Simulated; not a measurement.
# H8InNSi2: a spread of methods and bases, part 2 of 2

Gaussian basis; the settings change from run to run. The steps go on from the part before.

### 6 r2SCANh/def2-mTZVPP

This run has multiplicity 3, D4 dispersion.

in.yaml

```yaml
crystal:
  periodic: [false, false, false]
  atoms:
    - {symbol: N, position_ang: [-2.025349, -0.052752, -0.222953]}
    - {symbol: Si, position_ang: [-0.328372, -0.256719, -0.542777]}
    - {symbol: Si, position_ang: [0.630192, -1.392272, 1.268010]}
    - {symbol: In, position_ang: [1.098086, 1.852570, -1.032513]}
    - {symbol: H, position_ang: [-2.625633, 0.200465, -0.993331]}
    - {symbol: H, position_ang: [-2.296145, 0.461278, 0.601666]}
    - {symbol: H, position_ang: [-0.232669, -1.148627, -1.737248]}
    - {symbol: H, position_ang: [0.470141, -0.581599, 2.509727]}
    - {symbol: H, position_ang: [0.018693, -2.728068, 1.506597]}
    - {symbol: H, position_ang: [2.089900, -1.561706, 1.024778]}
    - {symbol: H, position_ang: [2.751336, 1.755356, -1.548599]}
    - {symbol: H, position_ang: [0.449830, 3.452074, -0.833359]}
basis:
  gaussian: {orbitals: def2-mTZVPP}
magnetization: {spin_polarized: true, initial_magnetization: 2}
hamiltonian: {xc: {name: r2SCANh}, dispersion: d4}
```

On the command line:

```sh
$ dft run in.yaml --threads 4 --pin off --events-out ev --progress --plain --max-ram 10444MiB
```

What it wrote:

```text
Functional definition: r2SCANh
  name "r2SCANh"
  cite "Bursch, Neugebauer, Ehlert & Grimme, J. Chem. Phys. 156, 134105 (2022) doi:10.1063/5.0086040"
  cite "Furness, Kaplan, Ning, Perdew & Sun, J. Phys. Chem. Lett. 11, 8208 (2020) doi:10.1021/acs.jpclett.0c02405"
  cite "Furness, Kaplan, Ning, Perdew & Sun, J. Phys. Chem. Lett. 11, 9248 (2020) doi:10.1021/acs.jpclett.0c03077"
  parent r2scan
  parameter a = 0.1
  parameter k0 = 0.174
  parameter k1 = 0.065
  parameter a1 = 4.9479
  exchange = (1 - a)*r2scan_x(k0 = k0, k1 = k1, a1 = a1) + a*exact_x
  correlation = r2scan_c
1470 factors; their error is unknown
mean field evaluation 1: about -22540.6910 eV, gradient 3.9e1 eV
mean field evaluation 2: about -22519.2950 eV, gradient 7.0e1 eV
mean field evaluation 4: about -22546.4822 eV, gradient 3.0e0 eV
mean field evaluation 8: about -22546.5583 eV, gradient 1.5e-1 eV
mean field evaluation 16: about -22546.6097 eV, gradient 1.6e-3 eV
mean field evaluation 32: about -22545.6172 eV, gradient 2.6e0 eV
mean field -22546.60971749 eV, -828.5726244769 hartree, gradient 3.3e-5 eV, S^2 2.009159; 3 other end points of the search recorded, 0 dependent functions left out
reference -22546.60975141 eV, -828.5726257235 hartree; 33, 31 occupied and 121, 123 virtual orbitals, 1470 factors
Total energy: -22546.68643312 eV, -828.5754437241 hartree
```

Run time: 11 s. Hardware: 4 threads of Arm Neoverse V2, shared host; peak memory 0.68 GiB.

⟨S²⟩ 2.009.

### 7 SVWN5/ANO-RCC-VTZP

Set apart from the defaults: charge +1, multiplicity 2, high accuracy.

Changes to in.yaml since step 6:

```diff
@@ -16,4 +16,7 @@
 basis:
-  gaussian: {orbitals: def2-mTZVPP}
-magnetization: {spin_polarized: true, initial_magnetization: 2}
-hamiltonian: {xc: {name: r2SCANh}, dispersion: d4}
+  gaussian: {orbitals: ANO-RCC-VTZP}
+total_charge: 1
+magnetization: {spin_polarized: true, initial_magnetization: 1}
+hamiltonian: {xc: {name: SVWN5}}
+accuracy: high
+output: {forces: true}
```

Same command.

What it wrote:

```text
Functional definition: SVWN5
  name "SVWN5"
  cite "Dirac, Proc. Camb. Phil. Soc. 26, 376 (1930) doi:10.1017/S0305004100016108"
  cite "Slater, Phys. Rev. 81, 385 (1951) doi:10.1103/PhysRev.81.385"
  cite "Vosko, Wilk & Nusair, Can. J. Phys. 58, 1200 (1980) doi:10.1139/p80-159"
  exchange = slater_x
  correlation = vwn5_c
5222 factors; integrals over basis functions are off by at most 4.8e-9 eV
mean field evaluation 1: about -177170.7496 eV, gradient 7.1e1 eV
mean field evaluation 2: about -176865.9229 eV, gradient 1.6e2 eV
mean field evaluation 4: about -177191.0754 eV, gradient 2.6e1 eV
mean field evaluation 8: about -177194.7295 eV, gradient 8.9e-1 eV
mean field evaluation 16: about -177194.7315 eV, gradient 1.9e-3 eV
mean field evaluation 32: about -177191.6767 eV, gradient 1.3e1 eV
mean field -177194.73154903 eV, -6511.7862775242 hartree, gradient 5.5e-8 eV, S^2 0.751414; 2 other end points of the search recorded, 0 dependent functions left out
the calculation of the forces begins
reference -177194.73156529 eV, -6511.7862781215 hartree; 46, 45 occupied and 232, 233 virtual orbitals, 5222 factors
Total energy: -177194.73156529 eV, -6511.7862781215 hartree
Relativity: scalar
Atom 0 at    -2.025349    -0.052752    -0.222953 Å, force     1.529745     0.404537    -0.370939 eV/Å
Atom 1 at    -0.328372    -0.256719    -0.542777 Å, force    -0.901154    -1.157936     0.295073 eV/Å
Atom 2 at     0.630192    -1.392272     1.268010 Å, force     0.541203     0.059587     0.785495 eV/Å
Atom 3 at     1.098086     1.852570    -1.032513 Å, force     0.677880     1.118283    -0.128683 eV/Å
Atom 4 at    -2.625633     0.200465    -0.993331 Å, force    -0.638639    -0.190563    -0.541693 eV/Å
Atom 5 at    -2.296145     0.461278     0.601666 Å, force    -0.297403     0.164969     0.694369 eV/Å
Atom 6 at    -0.232669    -1.148627    -1.737248 Å, force    -0.013398     0.245418    -0.288936 eV/Å
Atom 7 at     0.470141    -0.581599     2.509727 Å, force    -0.095157     0.160162    -0.057046 eV/Å
Atom 8 at     0.018693    -2.728068     1.506597 Å, force    -0.285727    -0.040668    -0.315600 eV/Å
Atom 9 at     2.089900    -1.561706     1.024778 Å, force     0.038590     0.104766    -0.231535 eV/Å
Atom 10 at     2.751336     1.755356    -1.548599 Å, force    -0.237806    -0.491686     0.068813 eV/Å
Atom 11 at     0.449830     3.452074    -0.833359 Å, force    -0.318133    -0.376869     0.090682 eV/Å
Dipole moment:    -0.609781    -0.214739     0.093064 e Å
```

It took 4.6 min on 4 threads of Arm Neoverse V2, shared host; peak memory 3.2 GiB.

Largest force 1.625 eV/Å, ⟨S²⟩ 0.751.

### 8 RPBE/def2-TZVP

Options: charge -1, multiplicity 2, D3(BJ) dispersion.

Changes to in.yaml since step 7:

```diff
@@ -16,7 +16,5 @@
 basis:
-  gaussian: {orbitals: ANO-RCC-VTZP}
-total_charge: 1
+  gaussian: {orbitals: def2-TZVP}
+total_charge: -1
 magnetization: {spin_polarized: true, initial_magnetization: 1}
-hamiltonian: {xc: {name: SVWN5}}
-accuracy: high
-output: {forces: true}
+hamiltonian: {xc: {name: RPBE}, dispersion: d3bj}
```

Launched as before.

What it wrote:

```text
Functional definition: RPBE
  name "RPBE"
  cite "Hammer, Hansen & Nørskov, Phys. Rev. B 59, 7413 (1999) doi:10.1103/PhysRevB.59.7413"
  cite "Perdew, Burke & Ernzerhof, Phys. Rev. Lett. 77, 3865 (1996) doi:10.1103/PhysRevLett.77.3865"
  parameter kappa = 0.804
  parameter beta = 0.06672455060314922
  exchange = rpbe_x(kappa = kappa, mu = beta*pi^2/3)
  correlation = pbe_c(beta = beta)
1399 factors; their error is unknown
mean field evaluation 1: about -22545.9611 eV, gradient 3.5e1 eV
mean field evaluation 2: about -22534.6592 eV, gradient 6.0e1 eV
mean field evaluation 4: about -22551.4465 eV, gradient 3.7e0 eV
mean field evaluation 8: about -22551.5293 eV, gradient 1.9e-1 eV
mean field evaluation 16: about -22551.5294 eV, gradient 1.7e-4 eV
mean field -22551.52943894 eV, -828.7534209053 hartree, gradient 1.5e-5 eV, S^2 0.753218; 2 other end points of the search recorded, 0 dependent functions left out
reference -22551.52950850 eV, -828.7534234617 hartree; 33, 32 occupied and 170, 171 virtual orbitals, 1399 factors
Total energy: -22553.37009261 eV, -828.8210636800 hartree
```

Run time: 4.5 s. Hardware: 4 threads of Arm Neoverse V2, shared host; peak memory 0.36 GiB.

⟨S²⟩ 0.753.

### 9 r2SCAN0/def2-mTZVP

Changes to in.yaml since step 8:

```diff
@@ -16,5 +16,4 @@
 basis:
-  gaussian: {orbitals: def2-TZVP}
-total_charge: -1
-magnetization: {spin_polarized: true, initial_magnetization: 1}
-hamiltonian: {xc: {name: RPBE}, dispersion: d3bj}
+  gaussian: {orbitals: def2-mTZVP}
+hamiltonian: {xc: {name: r2SCAN0}}
+output: {forces: true}
```

Launched as before.

What it wrote:

```text
Functional definition: r2SCAN0
  name "r2SCAN0"
  cite "Bursch, Neugebauer, Ehlert & Grimme, J. Chem. Phys. 156, 134105 (2022) doi:10.1063/5.0086040"
  cite "Furness, Kaplan, Ning, Perdew & Sun, J. Phys. Chem. Lett. 11, 8208 (2020) doi:10.1021/acs.jpclett.0c02405"
  cite "Furness, Kaplan, Ning, Perdew & Sun, J. Phys. Chem. Lett. 11, 9248 (2020) doi:10.1021/acs.jpclett.0c03077"
  parent r2scan
  parameter a = 0.25
  parameter k0 = 0.174
  parameter k1 = 0.065
  parameter a1 = 4.9479
  exchange = (1 - a)*r2scan_x(k0 = k0, k1 = k1, a1 = a1) + a*exact_x
  correlation = r2scan_c
1246 factors; integrals over basis functions are off by at most 1.2e-3 eV
mean field evaluation 1: about -22542.0199 eV, gradient 5.6e1 eV
mean field evaluation 2: about -22496.9344 eV, gradient 1.1e2 eV
mean field evaluation 4: about -22547.8187 eV, gradient 7.1e0 eV
mean field evaluation 8: about -22548.0251 eV, gradient 5.9e-1 eV
mean field evaluation 16: about -22548.0260 eV, gradient 1.8e-4 eV
mean field -22548.02597409 eV, -828.6246709468 hartree, gradient 2.9e-5 eV, S^2 0.000000; 0 other end points of the search recorded, 0 dependent functions left out
the calculation of the forces begins
reference -22548.02599081 eV, -828.6246715614 hartree; 32, 32 occupied and 91, 91 virtual orbitals, 1246 factors
Total energy: -22548.02599081 eV, -828.6246715614 hartree
Atom 0 at    -2.025349    -0.052752    -0.222953 Å, force    -0.033053     0.046198     0.003033 eV/Å
Atom 1 at    -0.328372    -0.256719    -0.542777 Å, force     0.057604    -0.035222    -0.057832 eV/Å
Atom 2 at     0.630192    -1.392272     1.268010 Å, force     0.016630    -0.034449     0.049997 eV/Å
Atom 3 at     1.098086     1.852570    -1.032513 Å, force    -0.006450     0.001182    -0.003158 eV/Å
Atom 4 at    -2.625633     0.200465    -0.993331 Å, force     0.025830    -0.009377     0.095876 eV/Å
Atom 5 at    -2.296145     0.461278     0.601666 Å, force    -0.015262    -0.029968    -0.095606 eV/Å
Atom 6 at    -0.232669    -1.148627    -1.737248 Å, force    -0.010499     0.046671     0.060429 eV/Å
Atom 7 at     0.470141    -0.581599     2.509727 Å, force     0.014742    -0.052514    -0.066350 eV/Å
Atom 8 at     0.018693    -2.728068     1.506597 Å, force     0.043351     0.078963    -0.012704 eV/Å
Atom 9 at     2.089900    -1.561706     1.024778 Å, force    -0.082311     0.003691     0.024454 eV/Å
Atom 10 at     2.751336     1.755356    -1.548599 Å, force    -0.018175     0.000100     0.005170 eV/Å
Atom 11 at     0.449830     3.452074    -0.833359 Å, force     0.007592    -0.015277    -0.003308 eV/Å
Dipole moment:    -0.276749     0.133039    -0.042799 e Å
```

Run time: 3.8 s. Hardware: 4 threads of Arm Neoverse V2, shared host; peak memory 0.32 GiB.

Largest force 0.101 eV/Å, dipole 1.49 D.

### 10 All runs side by side

| level | charge | multiplicity | geometry | functions | energy (eV) | time |
| --- | --- | --- | --- | --- | --- | --- |
| B3LYP5/def2-TZVPD | 1 | 2 | relaxed | 251 | -22539.380 | 10 s |
| BLYP/def2-SVPD | 0 | 1 | shaken, point charge | 164 | -22540.683 | 2.2 s |
| wB97/x2c-TZVPPall | 0 | 1 | relaxed | 287 | -177456.535 | 4.7 s |
| HSE06/STO-3G | 0 | 1 | relaxed | 58 | -171850.762 | 1.1 s |
| r2SCANh/def2-mTZVPP | 0 | 3 | relaxed | 154 | -22546.686 | 11 s |
| SVWN5/ANO-RCC-VTZP | 1 | 2 | relaxed | 278 | -177194.732 | 4.6 min |
| RPBE/def2-TZVP | -1 | 2 | relaxed | 203 | -22553.370 | 4.5 s |
| r2SCAN0/def2-mTZVP | 0 | 1 | relaxed | 123 | -22548.026 | 3.8 s |

### 11 What came out

This closing draws on all 2 parts.

| quantity | value |
| --- | --- |
| runs | 8 |
| quickest | HSE06/STO-3G, 1.1 s |
| slowest | SVWN5/ANO-RCC-VTZP, 4.6 min |
| spread of total energies, same state and geometry | 154908.5 eV |
| dipole, same state and geometry | 1.12 to 1.49 D |

**Reading.** Run time spans a factor of 249, from HSE06/STO-3G to SVWN5/ANO-RCC-VTZP. The jobs differ in tasks and options as well as level. Total energies at one charge and spin differ by 154909 eV between levels, so only differences within one level mean anything. Some of these runs are scalar-relativistic and others not, which shifts the totals of all-electron atoms past neon by several eV an atom and more; core potentials, where a basis has them, take the core out of the total altogether. At the PBE0-D4/def2-TZVP geometry and in the same state, the sound runs without point charges leave forces up to 2.12 eV/Å (HSE06/STO-3G). At that geometry and state the dipole changes by 33 % between the lowest and highest value.
